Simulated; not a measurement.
# CH7NOSSi: one molecule under many settings, part 2 of 2

Gaussian basis; the settings change from run to run. The steps go on from the part before.

## 8. revPBE/cc-pVTZ

This run has atoms shaken by 0.08 Å.

The input, in.yaml:

```yaml
crystal:
  periodic: [false, false, false]
  atoms:
    - {symbol: N, position_ang: [-1.321579, -0.079446, 1.105576]}
    - {symbol: C, position_ang: [-0.016231, -0.730897, 0.742497]}
    - {symbol: O, position_ang: [1.189279, 0.090033, 1.335875]}
    - {symbol: Si, position_ang: [0.375716, -0.182076, -1.249861]}
    - {symbol: S, position_ang: [0.013101, 1.580264, -1.637461]}
    - {symbol: H, position_ang: [-2.039407, -0.754110, 0.878253]}
    - {symbol: H, position_ang: [-1.484235, 0.846145, 0.602280]}
    - {symbol: H, position_ang: [0.166446, -1.696083, 0.890541]}
    - {symbol: H, position_ang: [0.867184, 0.341554, 2.157008]}
    - {symbol: H, position_ang: [1.681288, -0.797814, -1.534521]}
    - {symbol: H, position_ang: [-0.820139, -1.164428, -2.096803]}
    - {symbol: H, position_ang: [1.023308, 2.176840, -0.802898]}
basis:
  gaussian: {orbitals: cc-pVTZ}
hamiltonian: {xc: {name: revPBE}}
output: {forces: true}
```

Run with:

```console
$ dft run in.yaml --threads 4 --pin off --events-out ev --progress --plain --max-ram 10444MiB
```

Log:

```text
Functional definition: revPBE
  name "revPBE"
  cite "Zhang & Yang, Phys. Rev. Lett. 80, 890 (1998) doi:10.1103/PhysRevLett.80.890"
  cite "Perdew, Burke & Ernzerhof, Phys. Rev. Lett. 77, 3865 (1996) doi:10.1103/PhysRevLett.77.3865"
  parameter kappa = 1.245
  parameter beta = 0.06672455060314922
  exchange = pbe_x(kappa = kappa, mu = beta*pi^2/3)
  correlation = pbe_c(beta = beta)
1469 factors; their error is unknown
mean field evaluation 1: about -23386.0678 eV, gradient 7.2e1 eV
mean field evaluation 2: about -23305.0732 eV, gradient 1.7e2 eV
mean field evaluation 4: about -23396.1163 eV, gradient 1.2e1 eV
mean field evaluation 8: about -23396.4696 eV, gradient 2.8e-1 eV
mean field evaluation 16: about -23396.4153 eV, gradient 1.7e-3 eV
mean field -23396.41529885 eV, -859.8024035729 hartree, gradient 2.8e-5 eV, S^2 0.000000; 0 other end points of the search recorded, 0 dependent functions left out
the calculation of the forces begins
reference -23396.41535081 eV, -859.8024054824 hartree; 29, 29 occupied and 227, 227 virtual orbitals, 1469 factors
Total energy: -23396.41535081 eV, -859.8024054824 hartree
Atom 0 at    -1.321579    -0.079446     1.105576 Å, force     1.454824    -0.096292     0.361334 eV/Å
Atom 1 at    -0.016231    -0.730897     0.742497 Å, force     0.587149     8.043114    -2.986193 eV/Å
Atom 2 at     1.189279     0.090033     1.335875 Å, force    -0.664178    -2.007714    -3.182601 eV/Å
Atom 3 at     0.375716    -0.182076    -1.249861 Å, force    -0.475137   -11.020499     2.651707 eV/Å
Atom 4 at     0.013101     1.580264    -1.637461 Å, force    -0.704283     9.140012    -1.144449 eV/Å
Atom 5 at    -2.039407    -0.754110     0.878253 Å, force    -0.597130     0.022190    -0.074199 eV/Å
Atom 6 at    -1.484235     0.846145     0.602280 Å, force     0.356231    -1.654569     0.422031 eV/Å
Atom 7 at     0.166446    -1.696083     0.890541 Å, force    -0.020537    -4.275537     1.205813 eV/Å
Atom 8 at     0.867184     0.341554     2.157008 Å, force    -1.065588     0.950185     3.071676 eV/Å
Atom 9 at     1.681288    -0.797814    -1.534521 Å, force     0.591271     0.050927    -0.409285 eV/Å
Atom 10 at    -0.820139    -1.164428    -2.096803 Å, force     1.563896     1.519041     0.889274 eV/Å
Atom 11 at     1.023308     2.176840    -0.802898 Å, force    -1.026518    -0.670859    -0.805107 eV/Å
Dipole moment:    -0.187500     0.133980     0.094438 e Å
```

It took 2.4 s on 4 threads of Arm Neoverse V2, shared host.

Largest force 11.345 eV/Å, dipole 1.20 D.

## 9. wB97M-V/cc-pVDZ

This run has atoms shaken by 0.15 Å, high accuracy, the search for lower states set to off.

The input, in.yaml:

```yaml
crystal:
  periodic: [false, false, false]
  atoms:
    - {symbol: N, position_ang: [-1.354633, 0.074687, 0.833419]}
    - {symbol: C, position_ang: [0.283008, -0.596050, 0.262688]}
    - {symbol: O, position_ang: [1.102264, 0.007106, 1.413676]}
    - {symbol: Si, position_ang: [0.256249, -0.258060, -1.700506]}
    - {symbol: S, position_ang: [0.135342, 1.707748, -1.755795]}
    - {symbol: H, position_ang: [-1.907181, -0.710890, 0.776801]}
    - {symbol: H, position_ang: [-1.512753, 0.845569, 0.615999]}
    - {symbol: H, position_ang: [0.132496, -1.696265, 1.055445]}
    - {symbol: H, position_ang: [0.980741, -0.086537, 2.211939]}
    - {symbol: H, position_ang: [1.493266, -1.034148, -1.669423]}
    - {symbol: H, position_ang: [-0.645939, -1.205842, -2.086754]}
    - {symbol: H, position_ang: [1.142165, 2.160610, -0.758034]}
basis:
  gaussian: {orbitals: cc-pVDZ}
hamiltonian: {xc: {name: wB97M-V}}
accuracy: high
scf: {lower_state_search: off}
output: {forces: true}
```

The command is unchanged.

Log:

```text
Functional definition: wB97M-V
  name "wB97M-V"
  cite "Mardirossian & Head-Gordon, J. Chem. Phys. 144, 214110 (2016) doi:10.1063/1.4952647"
  cite "Becke, J. Chem. Phys. 107, 8554 (1997) doi:10.1063/1.475007"
  cite "Vydrov & Van Voorhis, J. Chem. Phys. 133, 244103 (2010) doi:10.1063/1.3521275"
  # Of w^i u^j: cxij and so on, Table III.
  parameter omega = 0.3/bohr
  parameter cx = 0.15
  parameter cx01 = 1.007
  parameter cx10 = 0.259
  parameter css00 = 0.443
  parameter css04 = -1.437
  parameter css10 = -4.535
  parameter css20 = -3.390
  parameter css43 = 4.278
  parameter cos00 = 1.000
  parameter cos10 = 1.358
  parameter cos20 = 2.924
  parameter cos21 = -8.812
  parameter cos60 = -1.390
  parameter cos61 = 9.142
  parameter b = 6.0
  parameter c = 0.01
  gx(w, u) = 1 - cx + cx01*u + cx10*w
  gss(w, u) = css00 + css04*u^4 + css10*w + css20*w^2 + css43*w^4*u^3
  gos(w, u) = cos00 + cos10*w + (cos20 + cos21*u)*w^2 + (cos60 + cos61*u)*w^6
  exchange = spin_sum(e_x_unif_sr(omega)*gx(b97_w, b97_u_x)) + cx*exact_x_sr(omega) + exact_x_lr(omega)
  correlation = spin_sum(e_c_pw_mod_same_spin*gss(b97_w, b97_u_same))
      + integral(e_c_pw_mod_opposite_spin*gos(b97_w_opposite, b97_u_opposite)) + vv10(b, c)
these checks for a lower state are left out or cut short: stability, starts, cluster_reference, orbital_swaps, neighbouring_geometries, increment
2732 factors; integrals over basis functions are off by at most 3.8e-9 eV
467 factors; integrals over basis functions are off by at most 2.2e-9 eV
mean field evaluation 1: about -23382.2072 eV, gradient 6.3e1 eV
mean field evaluation 2: about -23380.7694 eV, gradient 6.9e1 eV
mean field evaluation 4: about -23390.2216 eV, gradient 3.2e0 eV
mean field evaluation 8: about -23390.4358 eV, gradient 2.8e-1 eV
mean field evaluation 16: about -23390.4362 eV, gradient 2.8e-4 eV
mean field -23390.43618199 eV, -859.5826750809 hartree, gradient 1.3e-8 eV, S^2 0.000000; 0 other end points of the search recorded, 0 dependent functions left out
the calculation of the forces begins
reference -23390.43618680 eV, -859.5826752579 hartree; 29, 29 occupied and 84, 84 virtual orbitals, 2732 factors
Total energy: -23390.43618680 eV, -859.5826752579 hartree
Atom 0 at    -1.354633     0.074687     0.833419 Å, force     8.946262   -16.789372     4.286063 eV/Å
Atom 1 at     0.283008    -0.596050     0.262688 Å, force    -4.430830    -0.692412     9.559046 eV/Å
Atom 2 at     1.102264     0.007106     1.413676 Å, force     4.029292     3.123208   -17.850763 eV/Å
Atom 3 at     0.256249    -0.258060    -1.700506 Å, force     3.462907    -2.890402     4.813848 eV/Å
Atom 4 at     0.135342     1.707748    -1.755795 Å, force     0.869227     5.050924     0.328874 eV/Å
Atom 5 at    -1.907181    -0.710890     0.776801 Å, force    -2.275728    -1.372988    -0.496643 eV/Å
Atom 6 at    -1.512753     0.845569     0.615999 Å, force    -3.955713    16.375681    -5.389217 eV/Å
Atom 7 at     0.132496    -1.696265     1.055445 Å, force     0.002796     2.230842    -3.947116 eV/Å
Atom 8 at     0.980741    -0.086537     2.211939 Å, force    -3.710474    -2.657010    12.915758 eV/Å
Atom 9 at     1.493266    -1.034148    -1.669423 Å, force     1.142991     0.195595    -1.458158 eV/Å
Atom 10 at    -0.645939    -1.205842    -2.086754 Å, force    -2.480122    -1.144909    -1.248187 eV/Å
Atom 11 at     1.142165     2.160610    -0.758034 Å, force    -1.600608    -1.429155    -1.513507 eV/Å
Dipole moment:    -0.075334    -0.022777    -0.377373 e Å
Checks for a lower state left out: stability, starts, cluster_reference, orbital_swaps, neighbouring_geometries, increment
```

It took 26 s on 4 threads of Arm Neoverse V2, shared host; peak memory 0.59 GiB.

Largest force 19.501 eV/Å, dipole 1.85 D.

## 10. B2PLYP/6-31G*

Set apart from the defaults: finite nuclei, high accuracy.

The input, in.yaml:

```yaml
crystal:
  periodic: [false, false, false]
  atoms:
    - {symbol: N, position_ang: [-1.187266, -0.036553, 1.074732]}
    - {symbol: C, position_ang: [0.059503, -0.578058, 0.590667]}
    - {symbol: O, position_ang: [1.143769, 0.053943, 1.245762]}
    - {symbol: Si, position_ang: [0.374137, -0.303067, -1.268609]}
    - {symbol: S, position_ang: [0.093858, 1.779329, -1.667122]}
    - {symbol: H, position_ang: [-1.947147, -0.698626, 1.005389]}
    - {symbol: H, position_ang: [-1.443864, 0.818377, 0.592342]}
    - {symbol: H, position_ang: [0.052029, -1.656293, 0.812754]}
    - {symbol: H, position_ang: [0.855875, 0.195260, 2.156026]}
    - {symbol: H, position_ang: [1.722624, -0.772007, -1.677595]}
    - {symbol: H, position_ang: [-0.669131, -0.998636, -2.066829]}
    - {symbol: H, position_ang: [1.022813, 2.141231, -0.763315]}
basis:
  gaussian: {orbitals: "6-31G*", nuclear_model: gaussian}
hamiltonian: {xc: {name: B2PLYP}}
accuracy: high
output: {forces: true}
```

The command is unchanged.

Log:

```text
Functional definition: B2PLYP
  name "B2PLYP"
  cite "Grimme, J. Chem. Phys. 124, 034108 (2006) doi:10.1063/1.2148954"
  cite "Becke, Phys. Rev. A 38, 3098 (1988) doi:10.1103/PhysRevA.38.3098"
  cite "Lee, Yang & Parr, Phys. Rev. B 37, 785 (1988) doi:10.1103/PhysRevB.37.785"
  parameter a = 0.53
  parameter c = 0.27
  exchange = (1 - a)*b88_x + a*exact_x
  correlation = (1 - c)*lyp_c + c*(mp2_os + mp2_ss)
2234 factors; integrals over basis functions are off by at most 3.8e-9 eV
mean field evaluation 1: about -23377.6451 eV, gradient 4.5e1 eV
mean field evaluation 2: about -23377.6871 eV, gradient 4.5e1 eV
mean field evaluation 4: about -23381.5776 eV, gradient 2.8e0 eV
mean field evaluation 8: about -23381.5979 eV, gradient 8.0e-2 eV
mean field evaluation 16: about -23381.5979 eV, gradient 2.8e-5 eV
mean field -23381.59793147 eV, -859.2578753651 hartree, gradient 2.5e-8 eV, S^2 0.000000; 0 other end points of the search recorded, 0 dependent functions left out
13 core orbitals not correlated: weight in the atoms' cores, before any rotation towards them, 1.000 or more for the frozen orbitals, at most 0.000 for the correlated occupied ones
reference -23381.59795849 eV, -859.2578763583 hartree; 16, 16 occupied and 68, 68 virtual orbitals, 2234 factors
second order -22.47316057 eV of doubles, -0.00000000 eV of singles
the calculation of the forces begins
Total energy: -23387.66571185 eV, -859.4808621812 hartree
Atom 0 at    -1.187266    -0.036553     1.074732 Å, force    -0.118484     0.116510     0.323513 eV/Å
Atom 1 at     0.059503    -0.578058     0.590667 Å, force     0.016249    -0.362886    -0.212099 eV/Å
Atom 2 at     1.143769     0.053943     1.245762 Å, force     0.444641     0.196650    -0.274989 eV/Å
Atom 3 at     0.374137    -0.303067    -1.268609 Å, force     0.041612    -0.269055    -0.146872 eV/Å
Atom 4 at     0.093858     1.779329    -1.667122 Å, force     0.027585     0.168498    -0.037064 eV/Å
Atom 5 at    -1.947147    -0.698626     1.005389 Å, force    -0.166463    -0.106449    -0.051337 eV/Å
Atom 6 at    -1.443864     0.818377     0.592342 Å, force    -0.065656     0.115077    -0.045136 eV/Å
Atom 7 at     0.052029    -1.656293     0.812754 Å, force    -0.041809    -0.031173     0.034430 eV/Å
Atom 8 at     0.855875     0.195260     2.156026 Å, force    -0.154034     0.038598     0.384496 eV/Å
Atom 9 at     1.722624    -0.772007    -1.677595 Å, force    -0.031843     0.008937     0.001737 eV/Å
Atom 10 at    -0.669131    -0.998636    -2.066829 Å, force     0.035042     0.012605     0.010142 eV/Å
Atom 11 at     1.022813     2.141231    -0.763315 Å, force     0.013160     0.112687     0.013178 eV/Å
Dipole moment:    -0.248037    -0.301089     0.233625 e Å
```

Run time: 10 s. Hardware: 4 threads of Arm Neoverse V2, shared host.

Largest force 0.559 eV/Å, dipole 2.18 D.

## 11. The runs in one table

```tsv
level	charge	multiplicity	geometry	functions	energy (eV)	time
wB97X-V/x2c-TZVPPall	0	1	relaxed	275	-23448.984	7.5 s
B3LYP/def2-TZVPP	0	1	shaken, point charge	275	-23405.776	4 s
r2SCANh/aug-pcseg-2	0	1	relaxed	399	-23400.300	11 s
LC-wPBE/def2-SVP	0	1	scaled	113	-23372.248	1.4 s
HSE06/6-31G*	0	1	relaxed, point charge	97	-23388.110	1.1 s
B3LYP5/pcseg-2	0	1	relaxed	256	-23399.969	4.1 s
revPBE/cc-pVTZ	0	1	shaken	256	-23396.415	2.4 s
wB97M-V/cc-pVDZ	0	1	shaken	113	-23390.436	26 s
B2PLYP/6-31G*	0	1	relaxed	97	-23387.666	10 s
```

## 12. What came out

What follows sums up all 2 parts.

```
                                         quantity                  value
                                             runs                      9
                                         quickest    HSE06/6-31G*, 1.1 s
                                          slowest  wB97M-V/cc-pVDZ, 26 s
spread of total energies, same state and geometry                61.3 eV
                  dipole, same state and geometry         1.95 to 2.18 D
```

Run time spans a factor of 23, from HSE06/6-31G* to wB97M-V/cc-pVDZ. The jobs differ in tasks and options as well as level. Total energies at one charge and spin differ by 61 eV between levels, so only differences within one level mean anything. Some of these runs are scalar-relativistic and others not, which shifts the totals of all-electron atoms past neon by several eV an atom and more; core potentials, where a basis has them, take the core out of the total altogether. At the PBE0-D4/def2-TZVP geometry and in the same state, the sound runs without point charges leave forces up to 0.56 eV/Å (B2PLYP/6-31G*), against 19.5 eV/Å where the atoms were moved.
